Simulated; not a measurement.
# Ionising palladium step by step, Pd to Pd⁸⁺

Aim: the successive ionisation energies of palladium, each ion in the ground configuration that NIST lists, set against the tabulated values. Each value is a difference of total energies (Δ-SCF).

The numbers are computed with a radial shooting solver on a logarithmic mesh, Libxc functionals (Dirac Kohn-Sham, PBE, spin-unpolarised, spherical densities, finite nucleus; open shells fill j = l - 1/2 first), except any that are marked as measured or tabulated.

## (1) What is computed

```
element             : palladium (Z = 46)
charges             : 0 to 8
first configuration : [Kr] 4d10
last configuration  : [Kr] 4d2
```

## (2) Pd, [Kr] 4d10

The run's settings:

```text
Z 46
configuration [Kr] 4d10
relativity Dirac
functional pbe,pbe
spin unpolarised
j_filling energy
nucleus finite rms 4.5318 fm
c 137.035999084
```

## (3) Pd⁺, [Kr] 4d9

Settings, as their differences from step 2:

```diff
@@ -1,3 +1,3 @@
 Z 46
-configuration [Kr] 4d10
+configuration [Kr] 4d9
 relativity Dirac
```

## (4) Pd²⁺, [Kr] 4d8

Settings, as their differences from step 3:

```diff
@@ -1,3 +1,3 @@
 Z 46
-configuration [Kr] 4d9
+configuration [Kr] 4d8
 relativity Dirac
```

## (5) Pd³⁺, [Kr] 4d7

Settings, as their differences from step 4:

```diff
@@ -1,3 +1,3 @@
 Z 46
-configuration [Kr] 4d8
+configuration [Kr] 4d7
 relativity Dirac
```

## (6) Pd⁴⁺, [Kr] 4d6

Settings, as their differences from step 5:

```diff
@@ -1,3 +1,3 @@
 Z 46
-configuration [Kr] 4d7
+configuration [Kr] 4d6
 relativity Dirac
```

## (7) Pd⁵⁺, [Kr] 4d5

Settings, as their differences from step 6:

```diff
@@ -1,3 +1,3 @@
 Z 46
-configuration [Kr] 4d6
+configuration [Kr] 4d5
 relativity Dirac
```

## (8) Pd⁶⁺, [Kr] 4d4

Settings, as their differences from step 7:

```diff
@@ -1,3 +1,3 @@
 Z 46
-configuration [Kr] 4d5
+configuration [Kr] 4d4
 relativity Dirac
```

## (9) Pd⁷⁺, [Kr] 4d3

Settings, as their differences from step 8:

```diff
@@ -1,3 +1,3 @@
 Z 46
-configuration [Kr] 4d4
+configuration [Kr] 4d3
 relativity Dirac
```

## (10) Pd⁸⁺, [Kr] 4d2

Settings, as their differences from step 9:

```diff
@@ -1,3 +1,3 @@
 Z 46
-configuration [Kr] 4d3
+configuration [Kr] 4d2 5s0 5p0
 relativity Dirac
```

Before running it: what results should come out? Wanted: for each run, species; configuration; Δ-SCF; −ε(HOMO); NIST; error.

As calculated:

| species | configuration | Δ-SCF (eV) | −ε(HOMO) (eV) | NIST (eV) | error (%) |
| --- | --- | --- | --- | --- | --- |
| Pd | [Kr] 4d10 | 8.928 | 3.881 | 8.337 (exp.) | +7.1 |
| Pd⁺ | [Kr] 4d9 | 20.590 | 14.406 | 19.4 (semi-emp.) | +6.0 |
| Pd²⁺ | [Kr] 4d8 | 34.088 | 27.073 | 32.930 (semi-emp.) | +3.5 |
| Pd³⁺ | [Kr] 4d7 | 49.029 | 41.341 | 46 (theory) | +6.6 |
| Pd⁴⁺ | [Kr] 4d6 | 65.185 | 56.919 | 61 (theory) | +6.9 |
| Pd⁵⁺ | [Kr] 4d5 | 82.406 | 73.628 | 84 (theory) | -2.0 |
| Pd⁶⁺ | [Kr] 4d4 | 101.37 | 92.072 | 101 (theory) | +0.4 |
| Pd⁷⁺ | [Kr] 4d3 | 120.54 | 110.81 | 120 (theory) | +0.5 |

In words: Reference values: NIST Atomic Spectra Database (exp. measured, semi-emp. semi-empirical, theory a theoretical value adopted there). Per unit of the charge left behind, the cost jumps most at Pd⁺ ([Kr] 4d9): from 8.928 to 20.590 eV. The Δ-SCF values miss the measured or semi-empirical entries by +5.5 % in the signed mean; the largest miss is +7.1 % (Pd). Minus the highest eigenvalue gives 43 to 92 % of the Δ-SCF value along the ladder. Spin polarisation and multiplet splitting are left out, so open shells lie too high by an amount that depends on their filling.

**Sources of the measured values.**

From NIST Atomic Spectra Database: ionisation energy of Pd 8.33684 eV.

Time and hardware: 9 timed runs behind this took 0.07 to 2.4 s of wall time each (median 0.07 s), on one thread (processor not recorded).
